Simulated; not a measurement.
# ScSiS4: a trial structure relaxed

The task: take a trial cell of ScSiS4 to zero force and stress.

Computed with an electronic-structure code (DFT PBE, scalar-relativistic, plane waves, PAW, unless a step's input says otherwise).

## 1. The structure to begin with

It takes space group F-43m (No. 216, cubic). Conventional cell: a = 7.910 Å, b = 7.910 Å, c = 7.910 Å, α = 90.00°, β = 90.00°, γ = 90.00°. Sc (site symmetry -43m) is surrounded by 12 S at 3.28 Å and 4 Si at 3.43 Å. Si (site symmetry -43m) is surrounded by 12 S at 3.28 Å and 4 Sc at 3.43 Å. Around S (site symmetry 3m) lie 6 S at 2.78 to 2.81 Å and 3 Si at 3.28 Å and 3 Sc at 3.28 Å.

Coordinates:

```cif
data_structure
_symmetry_space_group_name_H-M 'F-43m'
_symmetry_Int_Tables_number 216
_cell_length_a 7.9105
_cell_length_b 7.9105
_cell_length_c 7.9105
_cell_angle_alpha 90.000
_cell_angle_beta 90.000
_cell_angle_gamma 90.000
_cell_volume 495.00
loop_
_atom_site_label
_atom_site_type_symbol
_atom_site_symmetry_multiplicity
_atom_site_Wyckoff_symbol
_atom_site_fract_x
_atom_site_fract_y
_atom_site_fract_z
_atom_site_occupancy
Sc1 Sc 4 a 0.00000 0.00000 0.00000 1
Si1 Si 4 c 0.25000 0.25000 0.25000 1
S1 S 16 e 0.87558 0.37558 0.12442 1
```

A structure generator made this guess: species swapped into a database cell of Be4SiNi (F-43m, No. 216), with S on the Be sites, Sc on the Si sites and Si on the Ni sites. The dimensions are guesses.

## 2. The guess as it stands, on a coarse mesh

input.yaml

```yaml
crystal:
  lattice:
    - [0.0, 3.9552352, 3.9552352]
    - [3.9552352, 0.0, 3.9552352]
    - [3.9552352, 3.9552352, 0.0]
  atoms:
    - { symbol: Sc, position: [0.0, 0.0, 0.0] }
    - { symbol: Si, position: [0.75, 0.75, 0.75] }
    - { symbol: S, position: [0.87324896, 0.37558368, 0.37558368] }
    - { symbol: S, position: [0.37558368, 0.37558368, 0.37558368] }
    - { symbol: S, position: [0.37558368, 0.87324896, 0.37558368] }
    - { symbol: S, position: [0.37558368, 0.37558368, 0.87324896] }
basis:
  ecutwfc: 420
kpoints:
  mp_grid: { grid: [4, 4, 4] }
hamiltonian:
  xc: pbe
scf:
  occupations: { method: gaussian, width: 0.1 }
  lower_state_search: "off"
output:
  forces: true
  stress: true
  eigenvalues: true
```

Started as:

```console
> dft run input.yaml --threads 1 --pin off --max-ram 2560MiB --backend cpu --events-out ev --progress --plain --runs-dir out
```

What it wrote (excerpt; [...] marks lines left out):

```text
[...]
SCF converged after 6 iterations
Free energy (F): -6376.003825 eV
[...]
E sigma→0 (E₀):  -6375.981678 eV
Entropy (-TS):   -0.044294 eV (-7.382 meV/atom)
Fermi energy:    7.460987 eV
[...]
--- Forces (eV/Å), atoms counted from 1 ---
  atom   1  Sc    -0.00000000     0.00000000    -0.00000000
  atom   2  Si     0.00000000     0.00000000     0.00000000
  atom   3  S     -0.10141563     0.10141563     0.10141563
  atom   4  S     -0.10141563    -0.10141563    -0.10141563
  atom   5  S      0.10141563    -0.10141563     0.10141563
  atom   6  S      0.10141563     0.10141563    -0.10141563
[...]
--- Stress (GPa, compression-positive) ---
       -7.773404       0.000000       0.000000
       -0.000000      -7.773404      -0.000000
        0.000000      -0.000000      -7.773404
  P = ⅓ Tr σ = -7.7734 GPa (-77.734 kbar)
--- Band table (eV; the first three rows and the last of 8) ---
  k-point 0: bands = ["-43.6512", "-22.2114", "-22.2114", "-22.2114", "-7.8185", "-4.2883", "-4.2883", "-4.2883", "0.0602", "0.9672", "2.0219", "2.0219", "2.0219", "3.3431", "3.3431", "6.9083", "6.9083", "6.9083", "8.0833", "8.0833", "8.0833", "8.9949", "8.9949", "8.9949", "9.0476", "9.0476"]
[...]
```

Wall time 2.5 s (1 thread of Arm Neoverse V1, shared host); peak memory 0.33 GiB.

The probe gives pressure -7.8 GPa, largest force 0.18 eV/Å, gap on this mesh none (metal). A guess like this is first relaxed loosely on the coarse mesh.

## 3. A loose first relaxation

input.yaml: that of step 2 with these lines changed.

```diff
@@ -25 +25,6 @@
   eigenvalues: true
+relax:
+  adjacent_minimum: "off"
+  f_tol: 0.04
+  max_steps: 70
+  cell: { stress_tol: 0.4 }
```

Started as:

```console
> dft run input.yaml --threads 1 --pin off --max-ram 2560MiB --backend cpu --events-out ev --progress --plain --runs-dir out
```

What it wrote:

```text
Warning: RAYON_NUM_THREADS=1 ignored (pool sized by the plan → 1); use --threads N
Engine: dft, aarch64-unknown-linux-gnu
Pseudopotentials: kind: paw
Pseudopotential: Sc, paw, valence charge 11, recommended cutoff 420 eV (normal), Sc.paw
Pseudopotential: Si, paw, valence charge 4, recommended cutoff 420 eV (normal), Si.paw
Pseudopotential: S, paw, valence charge 6, recommended cutoff 420 eV (normal), S.paw
Functional definition: PBE
  parameter kappa = 0.804
  parameter beta = 0.06672455060314922
  exchange = pbe_x(kappa = kappa, mu = beta*pi^2/3)
  correlation = pbe_c(beta = beta)
Crystal: 6 atoms, lattice volume = 123.750 Å³
Basis set: ecut = 420 eV, 2421 PW (Γ), exchange–correlation on 80×80×80 points (8 copies of the dense FFT grid, shifted against one another)
Bands: 26, of which v1, the nominal top of the filled ones, is band 20 counted from 1 (19 counted from 0)
Symmetry: 24 space group operations
Space group: F-43m (ITA 216), of the structure as read, at distance tolerance 5.0e-5 Å
k-points: 8 of 64 (time reversal used)
Non-local potential: Sc, projectors of the file, l = 0: 3, l = 1: 2, l = 2: 3, l = 3: 1
Non-local potential: Si, projectors of the file, l = 0: 2, l = 1: 2, l = 2: 2
Non-local potential: S, projectors of the file, l = 0: 2, l = 1: 2, l = 2: 2
PAW form: soft (Blöchl's): semilocal exchange-correlation on the pseudo side does not see the compensation charge
PAW one-centre angular grid: Sc, 590 points (default); XC on 64 Gauss nodes
PAW one-centre angular grid: Si, 110 points (default); XC on 64 Gauss nodes
PAW one-centre angular grid: S, 110 points (default); XC on 64 Gauss nodes
Initial density: superposition of atomic densities (neutral atoms: chi_scale 0, normalization atom), corrected by the library's trained network
Initial wavefunctions: pseudopotential atomic-orbital guess
Functional: x = pbe(κ = 0.804, μ = 0.2195149727645171), c = pbe(β = 0.06672455060314922)
SCF iter   1: F=—  HF=-6376.007596 eV  |F-HF|=—  |Δ(HF+E_count)|=         —  Δρ=3.91e-3  dr2=5.05e-2  ethr=1.77e-3  ⟨swp⟩=5.1  Hψ=882  notcnv=0
preconditioner: auto → Kerker (q_TF=auto, 2.251 Å⁻¹)  [metal: Δε(μ)=0.027 eV  Ē_g=6.686 eV  σ=0.100 eV  W_gap=0.15  n_scr=26 (ndim 8)  ℏωp=18.6 eV  f_vac=0.000  D(μ)=8.88/eV (n_scr^D=112)]
SCF iter   2: F=—  HF=-6376.004511 eV  |F-HF|=—  |Δ(HF+E_count)|=   3.09e-3  Δρ=1.98e-3  dr2=1.30e-2  ethr=1.30e-4  ⟨swp⟩=1.0  Hψ=272  notcnv=0
SCF iter   3: F=—  HF=-6376.003818 eV  |F-HF|=—  |Δ(HF+E_count)|=   6.92e-4  Δρ=2.52e-4  dr2=8.84e-5  ethr=3.32e-5  ⟨swp⟩=1.2  Hψ=205  notcnv=0
SCF iter   4: F=—  HF=-6376.003825 eV  |F-HF|=—  |Δ(HF+E_count)|=   6.56e-6  Δρ=6.51e-5  dr2=1.26e-5  ethr=2.27e-7  ⟨swp⟩=2.9  Hψ=367  notcnv=0
SCF iter   5: F=—  HF=-6376.003825 eV  |F-HF|=—  |Δ(HF+E_count)|=   2.97e-7  Δρ=1.75e-5  dr2=5.26e-7  ethr=3.23e-8  ⟨swp⟩=1.8  Hψ=216  notcnv=0
SCF iter   6: F=-6376.003825 eV  HF=-6376.003825 eV  |F-HF|=1.75e-8  |Δ(HF+E_count)|=   1.34e-7  Δρ=3.63e-6  dr2=3.30e-8  ethr=2.56e-10  ⟨swp⟩=6.0  Hψ=912  notcnv=0
SCF 1 converged in 6 iterations: F = -6376.003825 eV  dr2 = 3.30e-8
relax step   1: F+E_penalty+E_count = -6376.00382543 eV  Δ(F+E_penalty+E_count) = +0.000e0 eV  max|allowed force component| = 1.014e-1 eV/Å  Δτ_max = 0.0000 Å  P = -7.773 GPa  Ω = 123.750 Å³  (6 SCF iters, dr2 threshold 1.00e-7 eV, accepted)
Crystal: 6 atoms, lattice volume = 106.827 Å³
Basis set: ecut = 420 eV, 2085 PW (Γ), exchange–correlation on 80×80×80 points (8 copies of the dense FFT grid, shifted against one another)
Initial density: handed on by an earlier stage of this run
Initial wavefunctions: those handed on with the density
SCF iter   1: F=—  HF=-6376.701385 eV  |F-HF|=—  |Δ(HF+E_count)|=         —  Δρ=2.49e-2  dr2=2.05e0  ethr=3.10e-3  ⟨swp⟩=6.1  Hψ=876  notcnv=0
preconditioner: auto → none  [insulator: Δε(μ)=0.141 eV  Ē_g=7.120 eV  σ=0.100 eV  W_gap=0.50  n_scr=14 (ndim 8)  ℏωp=20.0 eV  f_vac=0.000  D(μ)=7.47/eV (n_scr^D=64)  ε∞_Penn≈8.9]
SCF iter   2: F=—  HF=-6376.531268 eV  |F-HF|=—  |Δ(HF+E_count)|=   1.70e-1  Δρ=1.02e-2  dr2=2.90e-1  ethr=3.10e-3  ⟨swp⟩=1.0  Hψ=272  notcnv=0
SCF iter   3: F=—  HF=-6376.504655 eV  |F-HF|=—  |Δ(HF+E_count)|=   2.66e-2  Δρ=2.36e-3  dr2=1.24e-2  ethr=7.45e-4  ⟨swp⟩=2.0  Hψ=258  notcnv=0  defer=2
SCF iter   4: F=—  HF=-6376.503621 eV  |F-HF|=—  |Δ(HF+E_count)|=   1.03e-3  Δρ=1.03e-3  dr2=2.22e-3  ethr=3.18e-5  ⟨swp⟩=2.0  Hψ=290  notcnv=0  defer=4
SCF iter   5: F=—  HF=-6376.503311 eV  |F-HF|=—  |Δ(HF+E_count)|=   3.10e-4  Δρ=2.71e-4  dr2=4.91e-5  ethr=5.68e-6  ⟨swp⟩=2.0  Hψ=290  notcnv=0  defer=4
SCF iter   6: F=—  HF=-6376.503364 eV  |F-HF|=—  |Δ(HF+E_count)|=   5.34e-5  Δρ=5.73e-5  dr2=4.41e-6  ethr=1.26e-7  ⟨swp⟩=2.4  Hψ=321  notcnv=0  defer=6
SCF iter   7: F=-6376.503365 eV  HF=-6376.503365 eV  |F-HF|=6.28e-8  |Δ(HF+E_count)|=   8.50e-7  Δρ=9.34e-6  dr2=1.14e-7  ethr=1.54e-9  ⟨swp⟩=7.2  Hψ=883  notcnv=0
SCF 2 converged in 7 iterations: F = -6376.503365 eV  dr2 = 1.14e-7
relax step   2: F+E_penalty+E_count = -6376.50336515 eV  Δ(F+E_penalty+E_count) = -4.995e-1 eV  max|allowed force component| = 1.816e-2 eV/Å  Δτ_max = 0.0205 Å  P = -0.500 GPa  Ω = 106.827 Å³  energy of the carried Pulay correction = +1.143e-3 eV  (7 SCF iters, dr2 threshold 6.00e-7 eV, accepted)
Crystal: 6 atoms, lattice volume = 105.840 Å³
iter 1 solved again at ethr=2.06e-5 eV; its pass at ethr=3.10e-3 eV (dr2=8.03e-3 eV) is discarded
SCF iter   1: F=—  HF=-6376.505640 eV  |F-HF|=—  |Δ(HF+E_count)|=         —  Δρ=1.55e-3  dr2=7.96e-3  ethr=2.06e-5  ⟨swp⟩=1.0  Hψ=928  notcnv=0
preconditioner: auto → Kerker (q_TF=auto, 2.310 Å⁻¹)  [metal: Δε(μ)=0.036 eV  Ē_g=7.400 eV  σ=0.100 eV  W_gap=0.20  n_scr=14 (ndim 8)  ℏωp=20.1 eV  f_vac=0.000  D(μ)=6.71/eV (n_scr^D=64)]
SCF iter   2: F=—  HF=-6376.504993 eV  |F-HF|=—  |Δ(HF+E_count)|=   6.47e-4  Δρ=7.63e-4  dr2=2.12e-3  ethr=2.04e-5  ⟨swp⟩=1.0  Hψ=208  notcnv=0
SCF iter   3: F=—  HF=-6376.504753 eV  |F-HF|=—  |Δ(HF+E_count)|=   2.40e-4  Δρ=9.15e-5  dr2=1.15e-5  ethr=5.43e-6  ⟨swp⟩=1.8  Hψ=220  notcnv=0
SCF iter   4: F=—  HF=-6376.504768 eV  |F-HF|=—  |Δ(HF+E_count)|=   1.48e-5  Δρ=1.75e-5  dr2=2.23e-7  ethr=2.95e-8  ⟨swp⟩=2.2  Hψ=314  notcnv=0
iter 5 did not close the SCF: its close was put off for the readings that it lacked (scf_convergence_deferred on its scf_iter line)
SCF iter   5: F=-6376.504768 eV  HF=-6376.504768 eV  |F-HF|=1.38e-9  |Δ(HF+E_count)|=   2.62e-8  Δρ=2.97e-6  dr2=8.11e-9  ethr=5.73e-10  ⟨swp⟩=2.1  Hψ=361  notcnv=0
SCF iter   6: F=-6376.504768 eV  HF=-6376.504768 eV  |F-HF|=1.60e-10  |Δ(HF+E_count)|=   4.02e-9  Δρ=6.37e-7  dr2=5.48e-10  ethr=2.08e-11  ⟨swp⟩=1.0  Hψ=606  notcnv=0
SCF 3 converged in 6 iterations: F = -6376.504768 eV  dr2 = 5.48e-10
relax step   3: F+E_penalty+E_count = -6376.50476770 eV  Δ(F+E_penalty+E_count) = -1.403e-3 eV  max|allowed force component| = 2.279e-3 eV/Å  Δτ_max = 0.0026 Å  P = +0.130 GPa  Ω = 105.840 Å³  energy of the carried Pulay correction = +1.215e-3 eV  (6 SCF iters, dr2 threshold 6.00e-7 eV, accepted)
Basis set: ecut = 420 eV, 2085 PW (Γ), exchange–correlation on 72×72×72 points (8 copies of the dense FFT grid, shifted against one another)
Initial wavefunctions: pseudopotential atomic-orbital guess (no wavefunctions were taken with the density)
iter 1 solved again at ethr=1.88e-7 eV; its pass at ethr=3.10e-3 eV (dr2=7.35e-5 eV) is discarded
SCF iter   1: F=—  HF=-6376.503709 eV  |F-HF|=—  |Δ(HF+E_count)|=         —  Δρ=1.02e-4  dr2=1.29e-6  ethr=1.88e-7  ⟨swp⟩=3.0  Hψ=1403  notcnv=0
preconditioner: auto → Kerker (q_TF=auto, 2.310 Å⁻¹)  [metal: Δε(μ)=0.048 eV  Ē_g=7.416 eV  σ=0.100 eV  W_gap=0.27  n_scr=14 (ndim 8)  ℏωp=20.1 eV  f_vac=0.000  D(μ)=6.55/eV (n_scr^D=58)]
SCF iter   2: F=—  HF=-6376.503810 eV  |F-HF|=—  |Δ(HF+E_count)|=   1.02e-4  Δρ=5.34e-5  dr2=3.48e-7  ethr=3.32e-9  ⟨swp⟩=2.2  Hψ=288  notcnv=0
iter 3 did not close the SCF: its close was put off for the readings that it lacked (scf_convergence_deferred on its scf_iter line)
SCF iter   3: F=-6376.503811 eV  HF=-6376.503811 eV  |F-HF|=1.30e-9  |Δ(HF+E_count)|=   7.48e-7  Δρ=2.66e-6  dr2=1.32e-9  ethr=8.92e-10  ⟨swp⟩=2.0  Hψ=246  notcnv=0
iter 4 did not close the SCF: its close was put off for the readings that it lacked (scf_convergence_deferred on its scf_iter line)
SCF iter   4: F=-6376.503811 eV  HF=-6376.503811 eV  |F-HF|=2.13e-10  |Δ(HF+E_count)|=   1.48e-9  Δρ=3.59e-7  dr2=3.21e-10  ethr=3.39e-12  ⟨swp⟩=2.5  Hψ=334  notcnv=0
iter 5 did not close the SCF: its close was put off for the readings that it lacked (scf_convergence_deferred on its scf_iter line)
SCF iter   5: F=-6376.503811 eV  HF=-6376.503811 eV  |F-HF|=8.19e-12  |Δ(HF+E_count)|=  1.91e-11  Δρ=7.81e-8  dr2=1.39e-11  ethr=1.00e-12  ⟨swp⟩=1.2  Hψ=211  notcnv=0
SCF iter   6: F=-6376.503811 eV  HF=-6376.503811 eV  |F-HF|=0.00e0  |Δ(HF+E_count)|=  9.09e-13  Δρ=1.69e-8  dr2=2.98e-13  ethr=1.00e-12  ⟨swp⟩=1.0  Hψ=448  notcnv=0
SCF 4 converged in 6 iterations: F = -6376.503811 eV  dr2 = 2.98e-13
relax step   4: F+E_penalty+E_count = -6376.50381119 eV  Δ(F+E_penalty+E_count) = +9.565e-4 eV  max|allowed force component| = 2.278e-3 eV/Å  Δτ_max = 0.0000 Å  P = +0.126 GPa  Ω = 105.840 Å³  stress off target by 1.26e-1 GPa  SCF on the basis re-selected at this cell (its energy is not comparable with the rows above)  (6 SCF iters)
basis re-selected at this cell: Δ(F+E_penalty+E_count) = +9.565e-4 eV, ΔP = -0.004 GPa vs the last step (what re-selecting the basis moved, of the pressure what is left beyond the Pulay correction that the steps carried, after the strain that the cell walked since its last selection, with what the two solves' SCF thresholds leave and, on support functions, any second-order correction that the steps lacked; it is no measure of the basis error at this ecutwfc). The dense FFT grid was sized anew with the basis: this SCF ran on 36×36×36 points, the steps before it on 40×40×40, so part of this shift can come from that change (see relax.cell in the input reference). This SCF's stress stands 1.26e-1 GPa from its target on what of the cell is left free (relax.cell.stress_tol is 4.00e-1 GPa) and its largest allowed force component is 2.28e-3 eV/Å (relax.f_tol is 4.00e-2 eV/Å): within both
SCF converged after 6 iterations
Free energy (F): -6376.503811 eV
Harris-Foulkes:  -6376.503811 eV  (|F-HF|=0.00e0)
Internal energy: -6376.471076 eV  (E = F + TS)
E sigma→0 (E₀):  -6376.487444 eV
Entropy (-TS):   -0.032735 eV (-5.456 meV/atom)
Fermi energy:    9.533129 eV
--- Per-component energies (eV) ---
  E_band       = -101.254987
  E_kinetic    = 718.514145
  E_local      = -1191.320179  (includes V_loc(G=0)·N_el)
  E_nonlocal   = 226.081152
  E_hartree    = 402.118782
  E_xc         = -545.249312
  E_vxc        = -522.199620  (∫ρ·V_xc dr)
  E_paw        = -3867.234402  (= ΣΔE_a)
  E_vpaw       = -136.568072  (= ΣTr[D̂ρ^β])
  E_aug_tail   = 0.000027  (compensation charges beyond the density's cutoff)
  E_ewald      = -2119.381288
  E_smearing   = -0.032735  (= −TS)
  E_closure    = 0.000000  (closes the sum)
  Σ components = -6376.503811   (vs F -6376.503811, Δ=0.00e0)
--- Forces (eV/Å), atoms counted from 1 ---
  atom   1  Sc    -0.00000000     0.00000000     0.00000000
  atom   2  Si     0.00000000    -0.00000000     0.00000000
  atom   3  S      0.00227800    -0.00227800    -0.00227800
  atom   4  S      0.00227800     0.00227800     0.00227800
  atom   5  S     -0.00227800     0.00227800    -0.00227800
  atom   6  S     -0.00227800    -0.00227800     0.00227800
  max |Σ_I F_I| component: 8.80e-17 eV/Å
--- Stress (GPa, compression-positive) ---
        0.126021       0.000000       0.000000
        0.000000       0.126021      -0.000000
        0.000000      -0.000000       0.126021
  P = ⅓ Tr σ = 0.1260 GPa (1.260 kbar)
--- Band table (eV; the first three rows and the last of 8) ---
  k-point 0: bands = ["-41.1894", "-19.7756", "-19.7756", "-19.7756", "-7.0532", "-2.4827", "-2.4827", "-2.4827", "0.7899", "2.9808", "3.0910", "3.0910", "3.0910", "4.6370", "4.6370", "8.7439", "8.7439", "8.7439", "10.4826", "10.4826", "10.4826", "11.3769", "11.3769", "11.3769", "11.5570", "11.5570"]
  k-point 1: bands = ["-41.1893", "-19.7772", "-19.7758", "-19.7758", "-6.7375", "-3.5555", "-2.5640", "-2.5640", "1.4426", "2.4664", "3.4183", "3.4183", "4.8253", "4.8253", "4.8347", "8.2481", "8.5218", "8.5218", "9.7414", "9.7414", "9.8171", "10.5173", "11.0815", "11.0815", "11.5065", "11.6033"]
  k-point 2: bands = ["-41.1893", "-19.7788", "-19.7760", "-19.7760", "-6.2278", "-4.5662", "-2.6402", "-2.6402", "1.2249", "3.4699", "3.5938", "3.5938", "5.9467", "5.9467", "6.6102", "6.6384", "6.6384", "6.6561", "9.7609", "10.2679", "10.2679", "10.5527", "10.8347", "11.0173", "11.0173", "11.4806"]
  k-point 7: bands = ["-41.1893", "-19.7779", "-19.7774", "-19.7768", "-5.4864", "-5.3328", "-2.9117", "-2.8809", "1.6458", "3.5425", "3.7458", "3.9599", "6.0472", "6.0577", "6.3435", "6.5462", "7.1322", "8.7614", "8.9871", "8.9924", "9.6788", "9.9473", "10.4386", "11.0970", "11.4109", "11.4366"]
--- Relaxed structure (3 steps of the walk, 3 accepted, 1 SCFs on fresh bases) ---
  F+E_penalty+E_count = -6376.50381119 eV   max|allowed force component| = 2.278e-3 eV/Å   (the final SCF, on the basis selected at the relaxed cell)
  cell:  # Å, volume = 105.8400 Å³
    - [-6.139923299639186e-33, 3.754395235560021, 3.754395235560021]
    - [3.754395235560021, -1.961718232664802e-33, 3.754395235560021]
    - [3.754395235560021, 3.754395235560021, -7.999734091646076e-33]
  atoms:
    - { symbol: Sc, position: [-3.198046312306335e-19, 1.827455035603622e-19, 1.1878457731423466e-19] }
    - { symbol: Si, position: [0.7500000000000001, 0.7500000000000001, 0.7500000000000001] }
    - { symbol: S, position: [0.877178947875543, 0.3742736840414857, 0.37427368404148564] }
    - { symbol: S, position: [0.3742736840414857, 0.3742736840414857, 0.3742736840414857] }
    - { symbol: S, position: [0.3742736840414857, 0.877178947875543, 0.37427368404148564] }
    - { symbol: S, position: [0.3742736840414857, 0.3742736840414857, 0.877178947875543] }
```

Wall time 11 s (1 thread of Arm Neoverse V1, shared host); peak memory 0.35 GiB.

Step by step:

```
step  energy from step 1 (eV/cell)  largest force component (eV/Å)  pressure (GPa)  volume (Å³)
   1                        0.0000                          0.1014           -7.77       123.75
   2                       -0.4995                          0.0182           -0.50       106.83
   3                       -0.5009                          0.0023            0.13       105.84
   4                       -0.5000                          0.0023            0.13       105.84
```

Step 1 is the start. Step 4 repeats the geometry before it on a plane-wave basis chosen anew for that cell, so its energy need not be comparable with the rows above.

Lengths and angles in the start's conventional setting:

|  | before | after | change |
| --- | --- | --- | --- |
| a (Å) | 7.910 | 7.509 | -5.1 % |
| b (Å) | 7.910 | 7.509 | -5.1 % |
| c (Å) | 7.910 | 7.509 | -5.1 % |
| volume (Å³/atom) | 20.63 | 17.64 | -14.5 % |
| shortest distance (Å) | 2.784 | 2.639 | -5.2 % |
| space group (0.01 Å) | F-43m | F-43m | same |

The run keeps the 24 symmetry operations of the start, so it could not have lowered the symmetry.

## 4. Spin check on a coarse mesh

input.yaml

```yaml
crystal:
  lattice:
    - [0.0, 3.7543952356, 3.7543952356]
    - [3.7543952356, 0.0, 3.7543952356]
    - [3.7543952356, 3.7543952356, 0.0]
  atoms:
    - { symbol: Sc, position: [0.0, 0.0, 0.0], spin: 1.0 }
    - { symbol: Si, position: [0.25, 0.25, 0.25] }
    - { symbol: S, position: [0.625726316, 0.625726316, 0.1228210521] }
    - { symbol: S, position: [0.625726316, 0.1228210521, 0.625726316] }
    - { symbol: S, position: [0.1228210521, 0.625726316, 0.625726316] }
    - { symbol: S, position: [0.625726316, 0.625726316, 0.625726316] }
basis:
  ecutwfc: 420
kpoints:
  mp_grid: { grid: [4, 4, 4] }
hamiltonian:
  xc: pbe
scf:
  occupations: { method: gaussian, width: 0.1 }
  lower_state_search: "off"
output:
  forces: true
  stress: true
  eigenvalues: true
  populations: true
magnetization:
  spin_polarized: true
```

Started as:

```console
> dft run input.yaml --threads 1 --pin off --max-ram 2560MiB --backend cpu --events-out ev --progress --plain --runs-dir out
```

What it wrote (excerpt; [...] marks lines left out):

```text
[...]
SCF converged after 17 iterations
Magnetization: 0.0000 μB (19.5000 up, 19.5000 down)
Absolute magnetization: 0.0000 μB (∫|ρ↑−ρ↓|, with the PAW one-centre terms)
Spin contamination: 0.0000 ħ² per cell (⟨S²⟩ above its minimum at these occupations)
Per-site moments (μB) at R_I (Å): [(9.583118675497067e-6, 1.2834317157501984), (1.2345222787215592e-5, 1.2847883139899916), (1.046113117777393e-6, 1.0887247730974157), (1.0461131177299176e-6, 1.0887247730974157), (1.0461131177444e-6, 1.0887247730974157), (1.0461131177211718e-6, 1.0887247730974157)]
Free energy (F): -6376.503811 eV
[...]
E sigma→0 (E₀):  -6376.487444 eV
Entropy (-TS):   -0.032735 eV (-5.456 meV/atom)
Fermi energy:    9.533128 eV
[...]
--- Forces (eV/Å), atoms counted from 1 ---
  atom   1  Sc     0.00000000    -0.00000000    -0.00000000
  atom   2  Si    -0.00000000     0.00000000     0.00000000
  atom   3  S      0.00227790     0.00227790    -0.00227790
  atom   4  S      0.00227790    -0.00227790     0.00227790
  atom   5  S     -0.00227790     0.00227790     0.00227790
  atom   6  S     -0.00227790    -0.00227790    -0.00227790
[...]
--- Stress (GPa, compression-positive) ---
        0.126016       0.000000       0.000000
        0.000000       0.126016      -0.000000
        0.000000      -0.000000       0.126016
  P = ⅓ Tr σ = 0.1260 GPa (1.260 kbar)
--- Band table (eV; the first three rows and the last of 16) ---
[... band rows left out ...]
[...]
--- Löwdin populations: 6 sites ---
  site symbol       q [e]    m [muB]
     0     Sc     10.2189     0.0000
     1     Si      4.0500     0.0000
     2      S      6.0709     0.0000
     3      S      6.0709     0.0000
     4      S      6.0709     0.0000
     5      S      6.0709     0.0000
  spilling = 0.011478 (of n_electrons = 39.000000)
```

Run time: 10 s. Hardware: 1 thread of Arm Neoverse V1, shared host; peak memory 0.34 GiB.

Per atom:

```
atom  Löwdin electrons
 Sc1             10.22
 Si2              4.05
  S3              6.07
  S4              6.07
  S5              6.07
  S6              6.07
```

The Löwdin counts miss 0.45 of the 39 electrons, which the atomic orbitals do not span, so they are no charges.

The same cell is solved with trial moments on Sc. The largest site moment that stays is 0.00 μB and the cell's total 0.00 μB. The workflow keeps spin only above 0.25 μB on a site, so the next run goes without spin.

(Part 1 of 2 ends here.)
